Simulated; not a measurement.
# HfH2: further runs on a relaxed guess, part 2 of 3

This session takes a relaxed cell of HfH2 and sets out to compute bands, density of states and charges, tighten the relaxation, compute its phonons and see how the gap depends on the functional.

DFT PBE, scalar-relativistic, plane waves, PAW.

**3. Tight relaxation for the response runs, on the response runs' mesh and smearing**

input.yaml

```yaml
crystal:
  lattice:
    - [-1.746887792, 1.746887792, 2.1509217333]
    - [1.746887792, -1.746887792, 2.1509217333]
    - [1.746887792, 1.746887792, -2.1509217333]
  atoms:
    - { symbol: Hf, position: [0.0, 0.0, 0.0] }
    - { symbol: H, position: [0.75, 0.25, 0.5] }
    - { symbol: H, position: [0.25, 0.75, 0.5] }
basis:
  ecutwfc: 420
kpoints:
  mp_grid: { grid: [18, 18, 18] }
hamiltonian:
  xc: pbe
scf:
  occupations: { method: fermi_dirac, width: 0.15 }
output:
  forces: true
  stress: true
  eigenvalues: true
relax:
  adjacent_minimum: "off"
  f_tol: 0.001
  max_steps: 60
  cell: { stress_tol: 0.01 }
```

The run is started by

```console
$ dft run input.yaml --threads 1 --pin off --max-ram 2560MiB --backend cpu --events-out ev --progress --plain --runs-dir out
```

Output:

```text
Warning: RAYON_NUM_THREADS=1 ignored (pool sized by the plan → 1); use --threads N
Engine: dft, x86_64-unknown-linux-gnu
Pseudopotentials: kind: paw
Pseudopotential: Hf, paw, valence charge 26, recommended cutoff 420 eV (normal), Hf.paw
Pseudopotential: H, paw, valence charge 1, recommended cutoff 420 eV (normal), H.paw
Functional definition: PBE
  parameter kappa = 0.804
  parameter beta = 0.06672455060314922
  exchange = pbe_x(kappa = kappa, mu = beta*pi^2/3)
  correlation = pbe_c(beta = beta)
Crystal: 3 atoms, lattice volume = 26.255 Å³
Basis set: ecut = 420 eV, 527 PW (Γ), exchange–correlation on 48×48×48 points (8 copies of the dense FFT grid, shifted against one another)
Bands: 18, of which v1, the nominal top of the filled ones, is band 14 counted from 1 (13 counted from 0)
Symmetry: 16 space group operations
Space group: I4/mmm (ITA 139), of the structure as read, at distance tolerance 3.0e-5 Å
k-points: 480 of 5832
Non-local potential: Hf, projectors of the file, l = 0: 3, l = 1: 2, l = 2: 2, l = 3: 3
Non-local potential: H, projectors of the file, l = 0: 2, l = 1: 1
PAW form: soft (Blöchl's): semilocal exchange-correlation on the pseudo side does not see the compensation charge
PAW one-centre angular grid: Hf, 590 points (default); XC on 64 Gauss nodes
PAW one-centre angular grid: H, 110 points (default); XC on 64 Gauss nodes
Initial density: superposition of atomic densities (neutral atoms: chi_scale 0, normalization atom), corrected by the library's trained network
Initial wavefunctions: pseudopotential atomic-orbital guess
Functional: x = pbe(κ = 0.804, μ = 0.2195149727645171), c = pbe(β = 0.06672455060314922)
SCF iter   1: F=—  HF=-15754.543915 eV  |F-HF|=—  |Δ(HF+E_count)|=         —  Δρ=1.17e-3  dr2=1.21e-4  ethr=1.77e-3  ⟨swp⟩=4.5  Hψ=35157  notcnv=0
preconditioner: auto → Kerker (q_TF=auto, 2.758 Å⁻¹)  [metal: Δε(μ)=0.033 eV  Ē_g=18.620 eV  σ=0.150 eV  W_gap=0.05  n_scr=12 (ndim 8)  ℏωp=37.0 eV  f_vac=0.000  D(μ)=0.59/eV (n_scr^D=0)]
SCF iter   2: F=—  HF=-15754.544447 eV  |F-HF|=—  |Δ(HF+E_count)|=   5.31e-4  Δρ=6.54e-4  dr2=3.61e-5  ethr=4.33e-7  ⟨swp⟩=2.8  Hψ=20336  notcnv=0
SCF iter   3: F=—  HF=-15754.544652 eV  |F-HF|=—  |Δ(HF+E_count)|=   2.05e-4  Δρ=1.70e-4  dr2=4.21e-6  ethr=1.29e-7  ⟨swp⟩=2.0  Hψ=14878  notcnv=0
SCF iter   4: F=—  HF=-15754.544649 eV  |F-HF|=—  |Δ(HF+E_count)|=   2.84e-6  Δρ=5.87e-5  dr2=5.52e-7  ethr=1.50e-8  ⟨swp⟩=2.0  Hψ=15403  notcnv=0
iter 5 did not close the SCF: its close was put off for the readings that it lacked (scf_convergence_deferred on its scf_iter line)
SCF iter   5: F=-15754.544649 eV  HF=-15754.544649 eV  |F-HF|=1.96e-7  |Δ(HF+E_count)|=   3.30e-7  Δρ=2.29e-5  dr2=9.42e-8  ethr=1.97e-9  ⟨swp⟩=2.0  Hψ=12957  notcnv=0
SCF iter   6: F=-15754.544649 eV  HF=-15754.544649 eV  |F-HF|=9.57e-10  |Δ(HF+E_count)|=   2.00e-7  Δρ=4.21e-6  dr2=3.10e-9  ethr=3.36e-10  ⟨swp⟩=3.4  Hψ=35177  notcnv=0
SCF 1 converged in 6 iterations: F = -15754.544649 eV  dr2 = 3.10e-9
relax step   1: F+E_penalty+E_count = -15754.54464942 eV  Δ(F+E_penalty+E_count) = +0.000e0 eV  max|allowed force component| = 1.446e-19 eV/Å  Δτ_max = 0.0000 Å  P = +0.132 GPa  Ω = 26.255 Å³  (6 SCF iters, dr2 threshold 1.00e-7 eV, accepted)
Crystal: 3 atoms, lattice volume = 26.352 Å³
Basis set: ecut = 420 eV, 519 PW (Γ), exchange–correlation on 48×48×48 points (8 copies of the dense FFT grid, shifted against one another)
Initial density: handed on by an earlier stage of this run
Initial wavefunctions: those handed on with the density
iter 1 solved again at ethr=1.41e-7 eV; its pass at ethr=3.10e-3 eV (dr2=3.95e-5 eV) is discarded
SCF iter   1: F=—  HF=-15754.544974 eV  |F-HF|=—  |Δ(HF+E_count)|=         —  Δρ=6.75e-4  dr2=4.42e-5  ethr=1.41e-7  ⟨swp⟩=3.0  Hψ=50518  notcnv=0
preconditioner: auto → Kerker (q_TF=auto, 2.756 Å⁻¹)  [metal: Δε(μ)=0.035 eV  Ē_g=18.623 eV  σ=0.150 eV  W_gap=0.06  n_scr=12 (ndim 8)  ℏωp=36.9 eV  f_vac=0.000  D(μ)=0.63/eV (n_scr^D=0)]
SCF iter   2: F=—  HF=-15754.544980 eV  |F-HF|=—  |Δ(HF+E_count)|=   5.94e-6  Δρ=3.84e-4  dr2=1.45e-5  ethr=1.41e-7  ⟨swp⟩=2.4  Hψ=15517  notcnv=0
SCF iter   3: F=—  HF=-15754.544984 eV  |F-HF|=—  |Δ(HF+E_count)|=   3.71e-6  Δρ=9.72e-5  dr2=1.70e-6  ethr=5.18e-8  ⟨swp⟩=2.0  Hψ=12682  notcnv=0
SCF iter   4: F=—  HF=-15754.544982 eV  |F-HF|=—  |Δ(HF+E_count)|=   1.77e-6  Δρ=4.53e-5  dr2=3.34e-7  ethr=6.08e-9  ⟨swp⟩=2.0  Hψ=15411  notcnv=0
SCF iter   5: F=-15754.544982 eV  HF=-15754.544982 eV  |F-HF|=2.99e-9  |Δ(HF+E_count)|=   4.72e-8  Δρ=6.34e-6  dr2=1.28e-8  ethr=1.07e-9  ⟨swp⟩=4.2  Hψ=31147  notcnv=0
SCF 2 converged in 5 iterations: F = -15754.544982 eV  dr2 = 1.28e-8
relax step   2: F+E_penalty+E_count = -15754.54498203 eV  Δ(F+E_penalty+E_count) = -3.326e-4 eV  max|allowed force component| = 7.228e-20 eV/Å  Δτ_max = 0.0000 Å  P = -0.268 GPa  Ω = 26.352 Å³  energy of the carried Pulay correction = -1.319e-4 eV  (5 SCF iters, dr2 threshold 3.00e-7 eV, accepted)
Crystal: 3 atoms, lattice volume = 26.278 Å³
iter 1 solved again at ethr=7.69e-8 eV; its pass at ethr=3.10e-3 eV (dr2=2.15e-5 eV) is discarded
SCF iter   1: F=—  HF=-15754.545115 eV  |F-HF|=—  |Δ(HF+E_count)|=         —  Δρ=3.61e-4  dr2=2.54e-5  ethr=7.69e-8  ⟨swp⟩=2.2  Hψ=45325  notcnv=0
preconditioner: auto → Kerker (q_TF=auto, 2.757 Å⁻¹)  [metal: Δε(μ)=0.031 eV  Ē_g=18.622 eV  σ=0.150 eV  W_gap=0.05  n_scr=12 (ndim 8)  ℏωp=36.9 eV  f_vac=0.000  D(μ)=0.63/eV (n_scr^D=0)]
SCF iter   2: F=—  HF=-15754.545116 eV  |F-HF|=—  |Δ(HF+E_count)|=   8.45e-7  Δρ=1.87e-4  dr2=7.18e-6  ethr=7.69e-8  ⟨swp⟩=3.0  Hψ=15690  notcnv=0
SCF iter   3: F=—  HF=-15754.545114 eV  |F-HF|=—  |Δ(HF+E_count)|=   1.72e-6  Δρ=5.47e-5  dr2=7.54e-7  ethr=2.56e-8  ⟨swp⟩=2.0  Hψ=13083  notcnv=0
SCF iter   4: F=-15754.545113 eV  HF=-15754.545113 eV  |F-HF|=2.50e-9  |Δ(HF+E_count)|=   7.75e-7  Δρ=2.60e-5  dr2=1.12e-7  ethr=7.69e-10  ⟨swp⟩=6.0  Hψ=42933  notcnv=0
SCF 3 converged in 4 iterations: F = -15754.545113 eV  dr2 = 1.12e-7
relax step   3: F+E_penalty+E_count = -15754.54511336 eV  Δ(F+E_penalty+E_count) = -1.313e-4 eV  max|allowed force component| = 1.084e-19 eV/Å  Δτ_max = 0.0000 Å  P = +0.165 GPa  Ω = 26.278 Å³  energy of the carried Pulay correction = -2.544e-5 eV  (4 SCF iters, dr2 threshold 2.15e-7 eV, accepted)
Crystal: 3 atoms, lattice volume = 26.306 Å³
iter 1 solved again at ethr=1.15e-8 eV; its pass at ethr=3.10e-3 eV (dr2=3.23e-6 eV) is discarded
SCF iter   1: F=—  HF=-15754.545085 eV  |F-HF|=—  |Δ(HF+E_count)|=         —  Δρ=1.53e-4  dr2=3.96e-6  ethr=1.15e-8  ⟨swp⟩=2.3  Hψ=45439  notcnv=0
preconditioner: auto → Kerker (q_TF=auto, 2.757 Å⁻¹)  [metal: Δε(μ)=0.034 eV  Ē_g=18.625 eV  σ=0.150 eV  W_gap=0.06  n_scr=12 (ndim 8)  ℏωp=36.9 eV  f_vac=0.000  D(μ)=0.63/eV (n_scr^D=0)]
SCF iter   2: F=—  HF=-15754.545092 eV  |F-HF|=—  |Δ(HF+E_count)|=   6.48e-6  Δρ=7.89e-5  dr2=1.10e-6  ethr=1.15e-8  ⟨swp⟩=3.0  Hψ=15655  notcnv=0
SCF iter   3: F=—  HF=-15754.545091 eV  |F-HF|=—  |Δ(HF+E_count)|=   2.86e-7  Δρ=1.95e-5  dr2=8.89e-8  ethr=3.94e-9  ⟨swp⟩=2.0  Hψ=13229  notcnv=0
SCF iter   4: F=-15754.545091 eV  HF=-15754.545091 eV  |F-HF|=7.73e-9  |Δ(HF+E_count)|=   1.53e-7  Δρ=7.37e-6  dr2=7.09e-9  ethr=3.17e-10  ⟨swp⟩=4.9  Hψ=33714  notcnv=0
SCF 4 converged in 4 iterations: F = -15754.545091 eV  dr2 = 7.09e-9
relax step   4: F+E_penalty+E_count = -15754.54509107 eV  Δ(F+E_penalty+E_count) = +2.229e-5 eV  max|allowed force component| = 1.807e-19 eV/Å  Δτ_max = 0.0000 Å  P = -0.002 GPa  Ω = 26.306 Å³  energy of the carried Pulay correction = -6.549e-5 eV  (4 SCF iters, dr2 threshold 8.89e-8 eV, accepted)
Initial wavefunctions: pseudopotential atomic-orbital guess (no wavefunctions were taken with the density)
iter 1 solved again at ethr=7.54e-9 eV; its pass at ethr=3.10e-3 eV (dr2=2.11e-6 eV) is discarded
SCF iter   1: F=—  HF=-15754.545147 eV  |F-HF|=—  |Δ(HF+E_count)|=         —  Δρ=7.40e-5  dr2=5.29e-8  ethr=7.54e-9  ⟨swp⟩=3.7  Hψ=63828  notcnv=0
preconditioner: auto → Kerker (q_TF=auto, 2.757 Å⁻¹)  [metal: Δε(μ)=0.034 eV  Ē_g=18.623 eV  σ=0.150 eV  W_gap=0.06  n_scr=12 (ndim 8)  ℏωp=36.9 eV  f_vac=0.000  D(μ)=0.63/eV (n_scr^D=0)]
SCF iter   2: F=—  HF=-15754.545158 eV  |F-HF|=—  |Δ(HF+E_count)|=   1.08e-5  Δρ=3.83e-5  dr2=1.62e-8  ethr=1.89e-10  ⟨swp⟩=2.0  Hψ=11047  notcnv=0
SCF iter   3: F=—  HF=-15754.545159 eV  |F-HF|=—  |Δ(HF+E_count)|=   1.18e-6  Δρ=2.30e-6  dr2=6.18e-10  ethr=5.80e-11  ⟨swp⟩=2.0  Hψ=11606  notcnv=0
SCF iter   4: F=—  HF=-15754.545159 eV  |F-HF|=—  |Δ(HF+E_count)|=   1.80e-9  Δρ=8.47e-7  dr2=9.21e-11  ethr=2.21e-12  ⟨swp⟩=2.0  Hψ=15429  notcnv=0
SCF iter   5: F=—  HF=-15754.545159 eV  |F-HF|=—  |Δ(HF+E_count)|=  2.55e-10  Δρ=4.08e-7  dr2=2.91e-11  ethr=1.00e-12  ⟨swp⟩=2.0  Hψ=12000  notcnv=0
SCF iter   6: F=—  HF=-15754.545159 eV  |F-HF|=—  |Δ(HF+E_count)|=  5.46e-11  Δρ=1.59e-7  dr2=5.36e-12  ethr=1.00e-12  ⟨swp⟩=1.0  Hψ=8640  notcnv=0
SCF iter   7: F=-15754.545159 eV  HF=-15754.545159 eV  |F-HF|=5.46e-12  |Δ(HF+E_count)|=  1.09e-11  Δρ=3.32e-8  dr2=3.04e-13  ethr=1.00e-12  ⟨swp⟩=5.2  Hψ=37917  notcnv=0
SCF 5 converged in 7 iterations: F = -15754.545159 eV  dr2 = 3.04e-13
relax step   5: F+E_penalty+E_count = -15754.54515944 eV  Δ(F+E_penalty+E_count) = -6.837e-5 eV  max|allowed force component| = 1.807e-19 eV/Å  Δτ_max = 0.0000 Å  P = -0.000 GPa  Ω = 26.306 Å³  stress off target by 1.03e-2 GPa  SCF on the basis re-selected at this cell (its energy is not comparable with the rows above)  (7 SCF iters)
basis re-selected at this cell: Δ(F+E_penalty+E_count) = -6.837e-5 eV, ΔP = +0.001 GPa vs the last step (what re-selecting the basis moved, of the pressure what is left beyond the Pulay correction that the steps carried, after the strain that the cell walked since its last selection, with what the two solves' SCF thresholds leave and, on support functions, any second-order correction that the steps lacked; it is no measure of the basis error at this ecutwfc). This SCF's stress stands 1.03e-2 GPa from its target on what of the cell is left free (relax.cell.stress_tol is 1.00e-2 GPa) and its largest allowed force component is 1.81e-19 eV/Å (relax.f_tol is 1.00e-3 eV/Å): not within both, so this SCF does not close the relaxation
iter 1 solved again at ethr=6.12e-11 eV; its pass at ethr=3.10e-3 eV (dr2=1.71e-8 eV) is discarded
SCF iter   1: F=—  HF=-15754.545152 eV  |F-HF|=—  |Δ(HF+E_count)|=         —  Δρ=1.51e-5  dr2=1.60e-8  ethr=6.12e-11  ⟨swp⟩=3.1  Hψ=47575  notcnv=0
preconditioner: auto → Kerker (q_TF=auto, 2.757 Å⁻¹)  [metal: Δε(μ)=0.033 eV  Ē_g=18.623 eV  σ=0.150 eV  W_gap=0.06  n_scr=12 (ndim 8)  ℏωp=36.9 eV  f_vac=0.000  D(μ)=0.63/eV (n_scr^D=0)]
SCF iter   2: F=—  HF=-15754.545159 eV  |F-HF|=—  |Δ(HF+E_count)|=   7.48e-6  Δρ=8.87e-6  dr2=6.26e-9  ethr=5.72e-11  ⟨swp⟩=2.0  Hψ=9702  notcnv=0
SCF iter   3: F=—  HF=-15754.545159 eV  |F-HF|=—  |Δ(HF+E_count)|=   2.11e-9  Δρ=9.97e-7  dr2=1.54e-10  ethr=1.00e-12  ⟨swp⟩=4.0  Hψ=39717  notcnv=0
SCF iter   4: F=-15754.545159 eV  HF=-15754.545159 eV  |F-HF|=1.82e-11  |Δ(HF+E_count)|=  1.49e-10  Δρ=6.97e-7  dr2=5.28e-11  ethr=1.00e-12  ⟨swp⟩=4.9  Hψ=33146  notcnv=0
SCF 6 converged in 4 iterations: F = -15754.545159 eV  dr2 = 5.28e-11
relax step   6: F+E_penalty+E_count = -15754.54515930 eV  Δ(F+E_penalty+E_count) = +1.444e-7 eV  max|allowed force component| = 2.530e-19 eV/Å  Δτ_max = 0.0000 Å  P = +0.001 GPa  Ω = 26.306 Å³  energy of the carried Pulay correction = -3.976e-7 eV  (4 SCF iters, dr2 threshold 2.65e-10 eV, accepted)
iter 1 solved again at ethr=7.11e-9 eV; its pass at ethr=3.10e-3 eV (dr2=1.99e-6 eV) is discarded
SCF iter   1: F=—  HF=-15754.545151 eV  |F-HF|=—  |Δ(HF+E_count)|=         —  Δρ=1.25e-6  dr2=9.00e-11  ethr=7.11e-9  ⟨swp⟩=3.7  Hψ=63877  notcnv=0
SCF iter   2: F=—  HF=-15754.545158 eV  |F-HF|=—  |Δ(HF+E_count)|=   7.48e-6  Δρ=6.47e-7  dr2=3.13e-11  ethr=1.00e-12  ⟨swp⟩=3.1  Hψ=20424  notcnv=0
SCF iter   3: F=—  HF=-15754.545158 eV  |F-HF|=—  |Δ(HF+E_count)|=  5.82e-11  Δρ=2.33e-7  dr2=6.71e-12  ethr=1.00e-12  ⟨swp⟩=1.0  Hψ=8640  notcnv=0
SCF iter   4: F=—  HF=-15754.545158 eV  |F-HF|=—  |Δ(HF+E_count)|=  1.82e-12  Δρ=7.47e-8  dr2=1.12e-12  ethr=1.00e-12  ⟨swp⟩=4.9  Hψ=43097  notcnv=0
SCF iter   5: F=-15754.545158 eV  HF=-15754.545158 eV  |F-HF|=5.46e-12  |Δ(HF+E_count)|=  1.82e-12  Δρ=4.92e-8  dr2=2.71e-13  ethr=1.00e-12  ⟨swp⟩=5.3  Hψ=36436  notcnv=0
SCF 7 converged in 5 iterations: F = -15754.545158 eV  dr2 = 2.71e-13
relax step   7: F+E_penalty+E_count = -15754.54515814 eV  Δ(F+E_penalty+E_count) = +1.152e-6 eV  max|allowed force component| = 2.530e-19 eV/Å  Δτ_max = 0.0000 Å  P = +0.001 GPa  Ω = 26.306 Å³  stress off target by 1.44e-3 GPa  SCF on the basis re-selected at this cell (its energy is not comparable with the rows above)  (5 SCF iters)
basis re-selected at this cell: Δ(F+E_penalty+E_count) = +1.152e-6 eV, ΔP = +0.000 GPa vs the last step (what re-selecting the basis moved, of the pressure what is left beyond the Pulay correction that the steps carried, after the strain that the cell walked since its last selection, with what the two solves' SCF thresholds leave and, on support functions, any second-order correction that the steps lacked; it is no measure of the basis error at this ecutwfc). This SCF's stress stands 1.44e-3 GPa from its target on what of the cell is left free (relax.cell.stress_tol is 1.00e-2 GPa) and its largest allowed force component is 2.53e-19 eV/Å (relax.f_tol is 1.00e-3 eV/Å): within both
SCF converged after 5 iterations
Free energy (F): -15754.545158 eV
Harris-Foulkes:  -15754.545158 eV  (|F-HF|=5.46e-12)
Internal energy: -15754.496711 eV  (E = F + TS)
E sigma→0 (E₀):  -15754.520935 eV
Entropy (-TS):   -0.048447 eV (-16.149 meV/atom)
Fermi energy:    18.374737 eV
--- Per-component energies (eV) ---
  E_band       = -2.772878
  E_kinetic    = 452.571547
  E_local      = -5345.042445  (includes V_loc(G=0)·N_el)
  E_nonlocal   = -1241.799454
  E_hartree    = 2499.113196
  E_xc         = -318.901739
  E_vxc        = -290.904447  (∫ρ·V_xc dr)
  E_paw        = -6927.659604  (= ΣΔE_a)
  E_vpaw       = 1424.178051  (= ΣTr[D̂ρ^β])
  E_aug_tail   = -0.002521  (compensation charges beyond the density's cutoff)
  E_ewald      = -4872.775692
  E_smearing   = -0.048447  (= −TS)
  E_closure    = -0.000000  (closes the sum)
  Σ components = -15754.545158   (vs F -15754.545158, Δ=0.00e0)
--- Forces (eV/Å), atoms counted from 1 ---
  atom   1  Hf     0.00000000     0.00000000    -0.00000000
  atom   2  H      0.00000000     0.00000000     0.00000000
  atom   3  H      0.00000000     0.00000000     0.00000000
  max |Σ_I F_I| component: 7.59e-19 eV/Å
--- Stress (GPa, compression-positive) ---
        0.000153       0.000000      -0.000000
        0.000000       0.000153      -0.000000
        0.000000       0.000000       0.001437
  P = ⅓ Tr σ = 0.0006 GPa (0.006 kbar)
--- Band table (eV; the first three rows and the last of 480) ---
  k-point 0: bands = ["-44.1426", "-12.6245", "-12.6245", "-12.5746", "5.7984", "5.9058", "5.9058", "5.9137", "5.9380", "5.9380", "5.9652", "7.0415", "17.0574", "17.8868", "17.8868", "18.7377", "20.1703", "21.5428"]
  k-point 1: bands = ["-44.1413", "-12.6429", "-12.6275", "-12.5811", "5.8011", "5.9051", "5.9066", "5.9141", "5.9366", "5.9370", "5.9638", "7.1486", "16.2333", "17.9777", "18.7868", "18.8236", "20.0654", "21.4556"]
  k-point 2: bands = ["-44.1378", "-12.6952", "-12.6362", "-12.5997", "5.8092", "5.9038", "5.9089", "5.9152", "5.9329", "5.9342", "5.9599", "7.4639", "15.2164", "18.2485", "18.9357", "19.6493", "20.1756", "21.3704"]
  k-point 479: bands = ["-44.0877", "-13.1120", "-12.8888", "-12.8888", "5.8908", "5.8990", "5.9018", "5.9018", "5.9212", "5.9450", "5.9450", "10.5744", "13.9772", "14.5592", "22.9155", "23.0363", "23.0363", "23.8947"]
--- Relaxed structure (5 steps of the walk, 5 accepted, 2 SCFs on fresh bases) ---
  F+E_penalty+E_count = -15754.54515814 eV   max|allowed force component| = 2.530e-19 eV/Å   (the final SCF, on the basis selected at the relaxed cell)
  cell:  # Å, volume = 26.3059 Å³
    - [-1.7405907948256447, 1.7405907948256447, 2.170701212002773]
    - [1.7405907948256447, -1.7405907948256447, 2.170701212002773]
    - [1.7405907948256447, 1.7405907948256447, -2.170701212002773]
  atoms:
    - { symbol: Hf, position: [1.5224087458170594e-35, 2.0903428951296162e-35, 2.8665870569567444e-35] }
    - { symbol: H, position: [0.75, 0.24999999999999997, 0.49999999999999994] }
    - { symbol: H, position: [0.24999999999999997, 0.75, 0.49999999999999994] }
```

It took 89 s on 1 thread of Intel Xeon Platinum 8259CL at 2.50GHz (Skylake/Cascade Lake), shared host; peak memory 0.55 GiB.

Step by step:

| step | E - E(step 1) (eV/cell) | largest force component (eV/Å) | pressure (GPa) | volume (Å³) |
| --- | --- | --- | --- | --- |
| 1 | 0.0000 | 0.0000 | 0.13 | 26.26 |
| 2 | -0.0003 | 0.0000 | -0.27 | 26.35 |
| 3 | -0.0005 | 0.0000 | 0.17 | 26.28 |
| 4 | -0.0004 | 0.0000 | 0.00 | 26.31 |
| 5 | -0.0005 | 0.0000 | 0.00 | 26.31 |
| 6 | -0.0005 | 0.0000 | 0.00 | 26.31 |
| 7 | -0.0005 | 0.0000 | 0.00 | 26.31 |

Step 1 is the start. Steps 5, 7 each repeat the geometry before them on a plane-wave basis chosen anew, so the energy can jump there without any move.

Lengths and angles in the start's conventional setting:

|  | before | after | change |
| --- | --- | --- | --- |
| a (Å) | 3.494 | 3.481 | -0.4 % |
| b (Å) | 3.494 | 3.481 | -0.4 % |
| c (Å) | 4.302 | 4.341 | +0.9 % |
| volume (Å³/atom) | 8.75 | 8.77 | +0.2 % |
| shortest distance (Å) | 2.051 | 2.051 | 0.0 % |
| space group (0.01 Å) | I4/mmm | I4/mmm | same |

The run keeps the 16 symmetry operations of the start, so it could not have lowered the symmetry.

**4. Changed: f_tol 0.005, max_displacement 0.05**

input.yaml, as its differences from that of step 3:

```diff
@@ -19,8 +19,9 @@
   forces: true
+  eigenvalues: true
   stress: true
-  eigenvalues: true
 relax:
   adjacent_minimum: "off"
-  f_tol: 0.001
+  f_tol: 0.005
   max_steps: 60
   cell: { stress_tol: 0.01 }
+  max_displacement: 0.05
```

The run is started by

```console
$ dft run input.yaml --threads 1 --pin off --max-ram 2560MiB --backend cpu --events-out ev --progress --plain --runs-dir out
```

Output, shortened:

```text
Warning: RAYON_NUM_THREADS=1 ignored (pool sized by the plan → 1); use --threads N
[...]
Pseudopotentials: kind: paw
Pseudopotential: Hf, paw, valence charge 26, recommended cutoff 420 eV (normal), Hf.paw
Pseudopotential: H, paw, valence charge 1, recommended cutoff 420 eV (normal), H.paw
Functional definition: PBE
[...]
Crystal: 3 atoms, lattice volume = 26.255 Å³
[...]
  cell:  # Å, volume = 26.3059 Å³
    - [-1.7405907948256447, 1.7405907948256447, 2.170701212002773]
    - [1.7405907948256447, -1.7405907948256447, 2.170701212002773]
    - [1.7405907948256447, 1.7405907948256447, -2.170701212002773]
  atoms:
    - { symbol: Hf, position: [1.5224087458170594e-35, 2.0903428951296162e-35, 2.8665870569567444e-35] }
    - { symbol: H, position: [0.75, 0.24999999999999997, 0.49999999999999994] }
    - { symbol: H, position: [0.24999999999999997, 0.75, 0.49999999999999994] }
```

Run time: 89 s. Hardware: 1 thread of Intel Xeon Platinum 8259CL at 2.50GHz (Skylake/Cascade Lake), shared host; peak memory 0.55 GiB.

| run | ending | energy change | pressure (GPa) | gap (eV) | force (eV/Å) | cycles | time |
| --- | --- | --- | --- | --- | --- | --- | --- |
| step 3 | converged | 0 | 0.0 | 0.00 | 0.00 | 35 | 89 s |
| variant | converged | 0.0 meV/atom | 0.0 | 0.00 | 0.00 | 35 | 89 s |

Energy and cycle count are those of the reference, so the change (convergence setting and walk settings) left the result and the number of cycles as they were.

(Continued in part 3 of 3.)
